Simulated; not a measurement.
# C₄H₆F₄: single points with varied inputs

How do the results and run time of C₄H₆F₄ respond when the settings are drawn wide?

The runs use an electronic-structure code, Gaussian basis; the settings change from run to run.

## Step 1: The geometry

The geometry comes from an earlier relaxation with PBE0-D4 in a triple-zeta def2 set; it is a stationary point, not always the lowest conformer.

14 atoms, charge 0, spin multiplicity 1.

Atoms are counted from 1 here; the program's logs count them from 0.

Bond lengths: C1–C2 1.501 Å, C1–H9 1.090 Å, C1–H10 1.090 Å, C1–H11 1.089 Å, C2–F3 1.367 Å, C2–F4 1.359 Å, C2–C5 1.527 Å, C5–F6 1.377 Å, C5–C7 1.506 Å, C5–H12 1.095 Å, C7–F8 1.376 Å, C7–H13 1.093 Å, C7–H14 1.094 Å. Angles: C2–C1–H9 110.5°, C2–C1–H10 108.8°, C2–C1–H11 109.7°, H9–C1–H10 109.0°, H9–C1–H11 109.4°, H10–C1–H11 109.5°, C1–C2–F3 110.0°, C1–C2–F4 109.3°, C1–C2–C5 116.2°, F3–C2–F4 106.4°, F3–C2–C5 106.9°, F4–C2–C5 107.5°, C2–C5–F6 108.2°, C2–C5–C7 113.3°, C2–C5–H12 107.7°, F6–C5–C7 109.7°, F6–C5–H12 108.1°, C7–C5–H12 109.8° and more.

## Step 2: RPBE/def2-TZVPD

This run has atoms shaken by 0.03 Å, density fitting with cc-pVTZ-jkfit, D3(BJ) with three-body dispersion.

Contents of in.yaml:

```yaml
crystal:
  periodic: [false, false, false]
  atoms:
    - {symbol: C, position_ang: [0.359435, -0.972249, -1.356749]}
    - {symbol: C, position_ang: [0.658419, 0.373371, -0.588155]}
    - {symbol: F, position_ang: [1.853720, 0.246316, 0.039727]}
    - {symbol: F, position_ang: [0.818097, 1.290997, -1.527829]}
    - {symbol: C, position_ang: [-0.391536, 0.833934, 0.412383]}
    - {symbol: F, position_ang: [-1.564214, 0.963035, -0.237502]}
    - {symbol: C, position_ang: [-0.506616, -0.081170, 1.549871]}
    - {symbol: F, position_ang: [-1.203011, 0.525459, 2.603292]}
    - {symbol: H, position_ang: [0.376919, -1.798759, -0.632602]}
    - {symbol: H, position_ang: [1.138273, -1.118027, -2.078844]}
    - {symbol: H, position_ang: [-0.640116, -0.862412, -1.840555]}
    - {symbol: H, position_ang: [-0.018116, 1.780400, 0.755683]}
    - {symbol: H, position_ang: [0.441004, -0.373505, 1.899624]}
    - {symbol: H, position_ang: [-1.068056, -1.018079, 1.199611]}
basis:
  gaussian: {orbitals: def2-TZVPD, fitting: {mean_field: cc-pVTZ-jkfit}}
hamiltonian: {xc: {name: RPBE}, dispersion: d3bjatm}
```

Command:

```bash
dft run in.yaml --threads 2 --pin off --events-out ev --progress --plain --max-ram 32768MiB --backend cuda --devices 0, --max-vram 18GiB
```

Output:

```text
Functional definition: RPBE
  name "RPBE"
  cite "Hammer, Hansen & Nørskov, Phys. Rev. B 59, 7413 (1999) doi:10.1103/PhysRevB.59.7413"
  cite "Perdew, Burke & Ernzerhof, Phys. Rev. Lett. 77, 3865 (1996) doi:10.1103/PhysRevLett.77.3865"
  parameter kappa = 0.804
  parameter beta = 0.06672455060314922
  exchange = rpbe_x(kappa = kappa, mu = beta*pi^2/3)
  correlation = pbe_c(beta = beta)
812 factors; integrals over basis functions are off by at most 8.3e-1 eV
mean field evaluation 1: about -15108.1628 eV, gradient 7.0e1 eV
mean field evaluation 2: about -15099.7645 eV, gradient 8.7e1 eV
mean field evaluation 4: about -15118.2370 eV, gradient 4.0e0 eV
mean field evaluation 8: about -15118.2647 eV, gradient 4.3e-1 eV
mean field evaluation 16: about -15118.2651 eV, gradient 2.1e-4 eV
mean field -15118.26505344 eV, -555.5859931859 hartree, gradient 4.4e-5 eV, S^2 0.000000; 0 other end points of the search recorded, 0 dependent functions left out
reference -15118.26511929 eV, -555.5859956056 hartree; 33, 33 occupied and 329, 329 virtual orbitals, 812 factors
Total energy: -15119.53518748 eV, -555.6326697508 hartree
```

Wall time 16 s (1 × H100 (card shared with other runs) with 2 threads of AMD EPYC 7R13, shared host); peak host memory 0.81 GiB.

## Step 3: B3LYP5/6-31G*

This run has unrestricted orbitals, finite nuclei.

Contents of in.yaml:

```yaml
crystal:
  periodic: [false, false, false]
  atoms:
    - {symbol: C, position_ang: [0.349410, -0.928955, -1.337974]}
    - {symbol: C, position_ang: [0.649883, 0.366892, -0.643415]}
    - {symbol: F, position_ang: [1.849448, 0.283084, 0.006262]}
    - {symbol: F, position_ang: [0.783781, 1.353090, -1.568636]}
    - {symbol: C, position_ang: [-0.379872, 0.836448, 0.382068]}
    - {symbol: F, position_ang: [-1.586547, 0.993124, -0.262444]}
    - {symbol: C, position_ang: [-0.542978, -0.113792, 1.538881]}
    - {symbol: F, position_ang: [-1.259496, 0.500417, 2.539602]}
    - {symbol: H, position_ang: [0.346380, -1.752960, -0.623863]}
    - {symbol: H, position_ang: [1.118871, -1.111423, -2.087973]}
    - {symbol: H, position_ang: [-0.623913, -0.868314, -1.823651]}
    - {symbol: H, position_ang: [-0.060930, 1.816871, 0.750222]}
    - {symbol: H, position_ang: [0.435642, -0.397536, 1.933952]}
    - {symbol: H, position_ang: [-1.092680, -1.006047, 1.225969]}
basis:
  gaussian: {orbitals: "6-31G*", nuclear_model: gaussian}
magnetization: {spin_polarized: true, initial_magnetization: 0}
hamiltonian: {xc: {name: B3LYP5}}
output: {forces: true}
```

Command:

```bash
dft run in.yaml --threads 2 --pin off --events-out ev --progress --plain --max-ram 32768MiB --backend cpu
```

Output:

```text
Functional definition: B3LYP5
  name "B3LYP5"
  cite "Stephens, Devlin, Chabalowski & Frisch, J. Phys. Chem. 98, 11623 (1994) doi:10.1021/j100096a001"
  cite "Becke, Phys. Rev. A 38, 3098 (1988) doi:10.1103/PhysRevA.38.3098"
  cite "Lee, Yang & Parr, Phys. Rev. B 37, 785 (1988) doi:10.1103/PhysRevB.37.785"
  cite "Vosko, Wilk & Nusair, Can. J. Phys. 58, 1200 (1980) doi:10.1139/p80-159"
  parameter a0 = 0.2
  parameter ax = 0.72
  parameter ac = 0.81
  exchange = (1 - a0 - ax)*slater_x + ax*b88_x + a0*exact_x
  correlation = (1 - ac)*vwn5_c + ac*lyp_c
1273 factors; integrals over basis functions are off by at most 9.4e-4 eV
mean field evaluation 1: about -15100.9074 eV, gradient 3.7e1 eV
mean field evaluation 2: about -15100.1523 eV, gradient 4.0e1 eV
mean field evaluation 4: about -15105.8327 eV, gradient 1.8e0 eV
mean field evaluation 8: about -15106.1622 eV, gradient 1.1e-1 eV
mean field evaluation 16: about -15106.1623 eV, gradient 4.9e-5 eV
mean field -15106.16225747 eV, -555.1412236374 hartree, gradient 4.9e-5 eV, S^2 0.000000; 0 other end points of the search recorded, 0 dependent functions left out
the calculation of the forces begins
reference -15106.16242920 eV, -555.1412299483 hartree; 33, 33 occupied and 99, 99 virtual orbitals, 1273 factors
Total energy: -15106.16242920 eV, -555.1412299483 hartree
Atom 0 at     0.349410    -0.928955    -1.337974 Å, force    -0.026615    -0.167703    -0.110912 eV/Å
Atom 1 at     0.649883     0.366892    -0.643415 Å, force    -0.240266     0.016689     0.091942 eV/Å
Atom 2 at     1.849448     0.283084     0.006262 Å, force     0.484257    -0.110344     0.316849 eV/Å
Atom 3 at     0.783781     1.353090    -1.568636 Å, force    -0.009397     0.394327    -0.419967 eV/Å
Atom 4 at    -0.379872     0.836448     0.382068 Å, force     0.294822     0.159220     0.083088 eV/Å
Atom 5 at    -1.586547     0.993124    -0.262444 Å, force    -0.454742     0.013244    -0.253447 eV/Å
Atom 6 at    -0.542978    -0.113792     1.538881 Å, force     0.092997    -0.221033     0.092901 eV/Å
Atom 7 at    -1.259496     0.500417     2.539602 Å, force    -0.258791     0.238065     0.323380 eV/Å
Atom 8 at     0.346380    -1.752960    -0.623863 Å, force    -0.007210    -0.127133     0.042454 eV/Å
Atom 9 at     1.118871    -1.111423    -2.087973 Å, force     0.072370    -0.049737    -0.095463 eV/Å
Atom 10 at    -0.623913    -0.868314    -1.823651 Å, force    -0.101210    -0.013035    -0.055380 eV/Å
Atom 11 at    -0.060930     1.816871     0.750222 Å, force     0.052623     0.044182     0.062026 eV/Å
Atom 12 at     0.435642    -0.397536     1.933952 Å, force     0.099043    -0.068543    -0.010812 eV/Å
Atom 13 at    -1.092680    -1.006047     1.225969 Å, force     0.002117    -0.108199    -0.066659 eV/Å
Dipole moment:     0.131911    -0.419488    -0.074297 e Å
```

Run time: 6 s. Hardware: 2 threads of AMD EPYC 7R13, shared host; peak memory 0.54 GiB.

Largest force 0.589 eV/Å, dipole 2.14 D, ⟨S²⟩ 0.000.

## Step 4: B3LYP5/ANO-RCC-VTZP

Options: charge +1, multiplicity 2.

in.yaml, as its differences from that of step 3:

```diff
@@ -18,4 +18,5 @@
 basis:
-  gaussian: {orbitals: "6-31G*", nuclear_model: gaussian}
-magnetization: {spin_polarized: true, initial_magnetization: 0}
+  gaussian: {orbitals: ANO-RCC-VTZP}
+total_charge: 1
+magnetization: {spin_polarized: true, initial_magnetization: 1}
 hamiltonian: {xc: {name: B3LYP5}}
```

Command:

```bash
dft run in.yaml --threads 2 --pin off --events-out ev --progress --plain --max-ram 32768MiB --backend cuda --devices 0, --max-vram 18GiB
```

Output:

```text
Functional definition: B3LYP5
  name "B3LYP5"
  cite "Stephens, Devlin, Chabalowski & Frisch, J. Phys. Chem. 98, 11623 (1994) doi:10.1021/j100096a001"
  cite "Becke, Phys. Rev. A 38, 3098 (1988) doi:10.1103/PhysRevA.38.3098"
  cite "Lee, Yang & Parr, Phys. Rev. B 37, 785 (1988) doi:10.1103/PhysRevB.37.785"
  cite "Vosko, Wilk & Nusair, Can. J. Phys. 58, 1200 (1980) doi:10.1139/p80-159"
  parameter a0 = 0.2
  parameter ax = 0.72
  parameter ac = 0.81
  exchange = (1 - a0 - ax)*slater_x + ax*b88_x + a0*exact_x
  correlation = (1 - ac)*vwn5_c + ac*lyp_c
2058 factors; their error is unknown
mean field evaluation 1: about -15101.9097 eV, gradient 5.5e1 eV
mean field evaluation 2: about -15093.1752 eV, gradient 7.3e1 eV
mean field evaluation 4: about -15112.1776 eV, gradient 1.8e1 eV
mean field evaluation 8: about -15113.5005 eV, gradient 8.0e-1 eV
mean field evaluation 16: about -15113.5349 eV, gradient 3.4e-2 eV
mean field evaluation 32: about -15113.5482 eV, gradient 6.6e-5 eV
mean field -15113.54819735 eV, -555.4126519219 hartree, gradient 2.3e-5 eV, S^2 0.752781; 5 other end points of the search recorded, 0 dependent functions left out
the calculation of the forces begins
reference -15113.54852350 eV, -555.4126639075 hartree; 33, 32 occupied and 291, 292 virtual orbitals, 2058 factors
Total energy: -15113.54852350 eV, -555.4126639075 hartree
Relativity: scalar
Atom 0 at     0.349410    -0.928955    -1.337974 Å, force    -0.888423    -1.254720    -0.190999 eV/Å
Atom 1 at     0.649883     0.366892    -0.643415 Å, force     3.970430     0.016743    -2.245512 eV/Å
Atom 2 at     1.849448     0.283084     0.006262 Å, force    -1.106402     0.181600    -0.154539 eV/Å
Atom 3 at     0.783781     1.353090    -1.568636 Å, force    -0.490521    -0.408055     1.112938 eV/Å
Atom 4 at    -0.379872     0.836448     0.382068 Å, force    -3.061044     2.677414     0.708808 eV/Å
Atom 5 at    -1.586547     0.993124    -0.262444 Å, force     1.111191    -0.192580     0.490325 eV/Å
Atom 6 at    -0.542978    -0.113792     1.538881 Å, force    -0.382187    -2.077817     1.391489 eV/Å
Atom 7 at    -1.259496     0.500417     2.539602 Å, force     0.486807     0.163093    -0.902665 eV/Å
Atom 8 at     0.346380    -1.752960    -0.623863 Å, force     0.024462     0.068089    -0.033947 eV/Å
Atom 9 at     1.118871    -1.111423    -2.087973 Å, force     0.167423     0.238288     0.092590 eV/Å
Atom 10 at    -0.623913    -0.868314    -1.823651 Å, force     0.011931     0.068850     0.032973 eV/Å
Atom 11 at    -0.060930     1.816871     0.750222 Å, force     0.052546     0.119541    -0.290207 eV/Å
Atom 12 at     0.435642    -0.397536     1.933952 Å, force     0.156050     0.247921    -0.014211 eV/Å
Atom 13 at    -1.092680    -1.006047     1.225969 Å, force    -0.052263     0.151633     0.002959 eV/Å
Dipole moment:     0.099762    -0.562564    -0.042484 e Å
```

Wall time 22 s (1 × H100 (card shared with other runs) with 2 threads of AMD EPYC 7R13, shared host); peak host memory 1.3 GiB.

Largest force 4.561 eV/Å, ⟨S²⟩ 0.753.

## Step 5: HSE06/def2-TZVPP

This run has a point charge of 2.00 e beside it, D3(BJ) with three-body dispersion, high accuracy.

in.yaml, as its differences from that of step 4:

```diff
@@ -18,6 +18,5 @@
 basis:
-  gaussian: {orbitals: ANO-RCC-VTZP}
-total_charge: 1
-magnetization: {spin_polarized: true, initial_magnetization: 1}
-hamiltonian: {xc: {name: B3LYP5}}
+  gaussian: {orbitals: def2-TZVPP, point_charges: [{charge: 2.00, position_ang: [6.038, 0.947, 0.472]}]}
+hamiltonian: {xc: {name: HSE06}, dispersion: d3bjatm}
+accuracy: high
 output: {forces: true}
```

Same command.

Output:

```text
Functional definition: HSE06
  name "HSE06"
  cite "Heyd, Scuseria & Ernzerhof, J. Chem. Phys. 118, 8207 (2003) doi:10.1063/1.1564060"
  cite "Krukau, Vydrov, Izmaylov & Scuseria, J. Chem. Phys. 125, 224106 (2006) doi:10.1063/1.2404663"
  cite "Heyd & Scuseria, J. Chem. Phys. 120, 7274 (2004) doi:10.1063/1.1668634"
  cite "Ernzerhof & Perdew, J. Chem. Phys. 109, 3313 (1998) doi:10.1063/1.476928"
  cite "Perdew, Burke & Ernzerhof, Phys. Rev. Lett. 77, 3865 (1996) doi:10.1103/PhysRevLett.77.3865"
  parent pbe
  parameter a = 0.25
  parameter omega = 0.11/bohr
  # The whole range is PBE's own exchange, as in plane waves. The composition of these papers is wPBEh.
  exchange = pbe_x - a*pbe_x_sr(omega) + a*exact_x_sr(omega)
  correlation = pbe_c
5978 factors; integrals over basis functions are off by at most 4.2e-8 eV
120 factors; integrals over basis functions are off by at most 1.4e-9 eV
mean field evaluation 1: about -15097.2227 eV, gradient 5.9e1 eV
mean field evaluation 2: about -15096.7179 eV, gradient 5.9e1 eV
mean field evaluation 4: about -15103.8646 eV, gradient 2.5e0 eV
mean field evaluation 8: about -15104.1698 eV, gradient 6.4e-1 eV
mean field evaluation 16: about -15104.1704 eV, gradient 2.8e-4 eV
mean field -15104.17043848 eV, -555.0680256398 hartree, gradient 4.0e-8 eV, S^2 0.000000; 0 other end points of the search recorded, 0 dependent functions left out
the calculation of the forces begins
reference -15104.17044211 eV, -555.0680257732 hartree; 33, 33 occupied and 299, 299 virtual orbitals, 5978 factors
Total energy: -15104.34003307 eV, -555.0742581258 hartree
Atom 0 at     0.349410    -0.928955    -1.337974 Å, force     0.135008     0.038232     0.101871 eV/Å
Atom 1 at     0.649883     0.366892    -0.643415 Å, force    -1.345116    -0.045376    -0.595718 eV/Å
Atom 2 at     1.849448     0.283084     0.006262 Å, force     1.187486     0.067997     0.390882 eV/Å
Atom 3 at     0.783781     1.353090    -1.568636 Å, force     0.285510    -0.030615     0.122080 eV/Å
Atom 4 at    -0.379872     0.836448     0.382068 Å, force    -0.350783     0.088679    -0.081889 eV/Å
Atom 5 at    -1.586547     0.993124    -0.262444 Å, force     0.425464    -0.049583     0.109679 eV/Å
Atom 6 at    -0.542978    -0.113792     1.538881 Å, force    -0.308520     0.032040     0.227635 eV/Å
Atom 7 at    -1.259496     0.500417     2.539602 Å, force     0.246632    -0.091651    -0.230301 eV/Å
Atom 8 at     0.346380    -1.752960    -0.623863 Å, force    -0.053395    -0.000610    -0.018211 eV/Å
Atom 9 at     1.118871    -1.111423    -2.087973 Å, force    -0.052206    -0.025752    -0.068228 eV/Å
Atom 10 at    -0.623913    -0.868314    -1.823651 Å, force     0.039589     0.004643     0.013623 eV/Å
Atom 11 at    -0.060930     1.816871     0.750222 Å, force    -0.040873     0.037604     0.006862 eV/Å
Atom 12 at     0.435642    -0.397536     1.933952 Å, force     0.000291    -0.047163     0.052855 eV/Å
Atom 13 at    -1.092680    -1.006047     1.225969 Å, force     0.034190     0.013584     0.013711 eV/Å
Dipole moment:    -0.238088    -0.523323    -0.105040 e Å
```

It took 23 s on 1 × H100 (card shared with other runs) with 2 threads of AMD EPYC 7R13, shared host; peak host memory 1.4 GiB.

Largest force 1.472 eV/Å, dipole 2.81 D.

## Step 6: B97/aug-pcseg-2

in.yaml, as its differences from that of step 5:

```diff
@@ -18,5 +18,3 @@
 basis:
-  gaussian: {orbitals: def2-TZVPP, point_charges: [{charge: 2.00, position_ang: [6.038, 0.947, 0.472]}]}
-hamiltonian: {xc: {name: HSE06}, dispersion: d3bjatm}
-accuracy: high
-output: {forces: true}
+  gaussian: {orbitals: aug-pcseg-2}
+hamiltonian: {xc: {name: B97}}
```

Same command.

Output:

```text
Functional definition: B97
  name "B97"
  cite "Becke, J. Chem. Phys. 107, 8554 (1997) doi:10.1063/1.475007"
  parameter cx = 0.1943
  parameter cx0 = 0.8094
  parameter cx1 = 0.5073
  parameter cx2 = 0.7481
  parameter css0 = 0.1737
  parameter css1 = 2.3487
  parameter css2 = -2.4868
  parameter cos0 = 0.9454
  parameter cos1 = 0.7471
  parameter cos2 = -4.5961
  exchange = spin_sum(e_x_unif_s*poly(b97_u_x, cx0, cx1, cx2)) + cx*exact_x
  correlation = spin_sum(e_c_pw_same_spin*poly(b97_u_same, css0, css1, css2))
      + integral(e_c_pw_opposite_spin*poly(b97_u_opposite, cos0, cos1, cos2))
1966 factors; their error is unknown
mean field evaluation 1: about -15106.8255 eV, gradient 6.3e1 eV
mean field evaluation 2: about -15106.1579 eV, gradient 6.3e1 eV
mean field evaluation 4: about -15114.7143 eV, gradient 1.3e0 eV
mean field evaluation 8: about -15114.7139 eV, gradient 4.7e-2 eV
mean field evaluation 16: about -15114.6871 eV, gradient 2.6e-4 eV
mean field -15114.68710955 eV, -555.4545061732 hartree, gradient 4.1e-5 eV, S^2 0.000000; 0 other end points of the search recorded, 0 dependent functions left out
reference -15114.68715461 eV, -555.4545078290 hartree; 33, 33 occupied and 473, 473 virtual orbitals, 1966 factors
Total energy: -15114.68715461 eV, -555.4545078290 hartree
```

It took 17 s on 1 × H100 (card shared with other runs) with 2 threads of AMD EPYC 7R13, shared host; peak host memory 1.1 GiB.

## Step 7: B2PLYP/pcseg-2

Set apart from the defaults: coordinates scaled by 1.05, the search for lower states set to full.

Contents of in.yaml:

```yaml
crystal:
  periodic: [false, false, false]
  atoms:
    - {symbol: C, position_ang: [0.366880, -0.975402, -1.404872]}
    - {symbol: C, position_ang: [0.682377, 0.385237, -0.675586]}
    - {symbol: F, position_ang: [1.941920, 0.297238, 0.006575]}
    - {symbol: F, position_ang: [0.822970, 1.420745, -1.647068]}
    - {symbol: C, position_ang: [-0.398866, 0.878270, 0.401171]}
    - {symbol: F, position_ang: [-1.665875, 1.042781, -0.275566]}
    - {symbol: C, position_ang: [-0.570127, -0.119481, 1.615825]}
    - {symbol: F, position_ang: [-1.322471, 0.525438, 2.666582]}
    - {symbol: H, position_ang: [0.363699, -1.840608, -0.655056]}
    - {symbol: H, position_ang: [1.174815, -1.166995, -2.192372]}
    - {symbol: H, position_ang: [-0.655109, -0.911730, -1.914833]}
    - {symbol: H, position_ang: [-0.063976, 1.907714, 0.787733]}
    - {symbol: H, position_ang: [0.457424, -0.417413, 2.030650]}
    - {symbol: H, position_ang: [-1.147314, -1.056350, 1.287268]}
basis:
  gaussian: {orbitals: pcseg-2}
hamiltonian: {xc: {name: B2PLYP}}
scf: {lower_state_search: full}
output: {forces: true}
```

The command is unchanged.

Output:

```text
Functional definition: B2PLYP
  name "B2PLYP"
  cite "Grimme, J. Chem. Phys. 124, 034108 (2006) doi:10.1063/1.2148954"
  cite "Becke, Phys. Rev. A 38, 3098 (1988) doi:10.1103/PhysRevA.38.3098"
  cite "Lee, Yang & Parr, Phys. Rev. B 37, 785 (1988) doi:10.1103/PhysRevB.37.785"
  parameter a = 0.53
  parameter c = 0.27
  exchange = (1 - a)*b88_x + a*exact_x
  correlation = (1 - c)*lyp_c + c*(mp2_os + mp2_ss)
1923 factors; integrals over basis functions are off by at most 1.0e-3 eV
mean field evaluation 1: about -15089.6171 eV, gradient 5.0e1 eV
mean field evaluation 2: about -15089.7683 eV, gradient 5.0e1 eV
mean field evaluation 4: about -15094.2722 eV, gradient 6.6e0 eV
mean field evaluation 8: about -15094.3532 eV, gradient 3.8e-1 eV
mean field evaluation 16: about -15094.3535 eV, gradient 9.5e-5 eV
mean field -15094.35352290 eV, -554.7072606463 hartree, gradient 7.2e-6 eV, S^2 0.000000; 0 other end points of the search recorded, 0 dependent functions left out
8 core orbitals not correlated: weight in the atoms' cores, before any rotation towards them, 1.000 or more for the frozen orbitals, at most 0.000 for the correlated occupied ones
reference -15094.35371181 eV, -554.7072675887 hartree; 25, 25 occupied and 291, 291 virtual orbitals, 1923 factors
second order -53.67763682 eV of doubles, -0.00000000 eV of singles
the calculation of the forces begins
Total energy: -15108.84667376 eV, -555.2398741164 hartree
Atom 0 at     0.366880    -0.975402    -1.404872 Å, force     0.143611     0.112763    -0.065236 eV/Å
Atom 1 at     0.682377     0.385237    -0.675586 Å, force     0.060908     0.088329    -0.194976 eV/Å
Atom 2 at     1.941920     0.297238     0.006575 Å, force    -1.947707     0.184770    -1.034246 eV/Å
Atom 3 at     0.822970     1.420745    -1.647068 Å, force    -0.163121    -1.645591     1.607151 eV/Å
Atom 4 at    -0.398866     0.878270     0.401171 Å, force     0.080145     0.410309     0.150072 eV/Å
Atom 5 at    -1.665875     1.042781    -0.275566 Å, force     1.852803    -0.328435     0.925784 eV/Å
Atom 6 at    -0.570127    -0.119481     1.615825 Å, force    -0.037759    -0.192043    -0.160724 eV/Å
Atom 7 at    -1.322471     0.525438     2.666582 Å, force     1.081387    -0.849975    -1.522052 eV/Å
Atom 8 at     0.363699    -1.840608    -0.655056 Å, force     0.028381     1.364261    -1.065411 eV/Å
Atom 9 at     1.174815    -1.166995    -2.192372 Å, force    -1.203892     0.333199     1.212532 eV/Å
Atom 10 at    -0.655109    -0.911730    -1.914833 Å, force     1.545691    -0.006871     0.810059 eV/Å
Atom 11 at    -0.063976     1.907714     0.787733 Å, force    -0.626203    -1.580972    -0.659068 eV/Å
Atom 12 at     0.457424    -0.417413     2.030650 Å, force    -1.613875     0.579723    -0.583002 eV/Å
Atom 13 at    -1.147314    -1.056350     1.287268 Å, force     0.799629     1.530531     0.579118 eV/Å
Dipole moment:     0.157197    -0.564771    -0.079549 e Å
```

Wall time 16 s (1 × H100 (card shared with other runs) with 2 threads of AMD EPYC 7R13, shared host); peak host memory 1.7 GiB.

Largest force 2.306 eV/Å, dipole 2.84 D.

(Continued in part 2 of 2.)
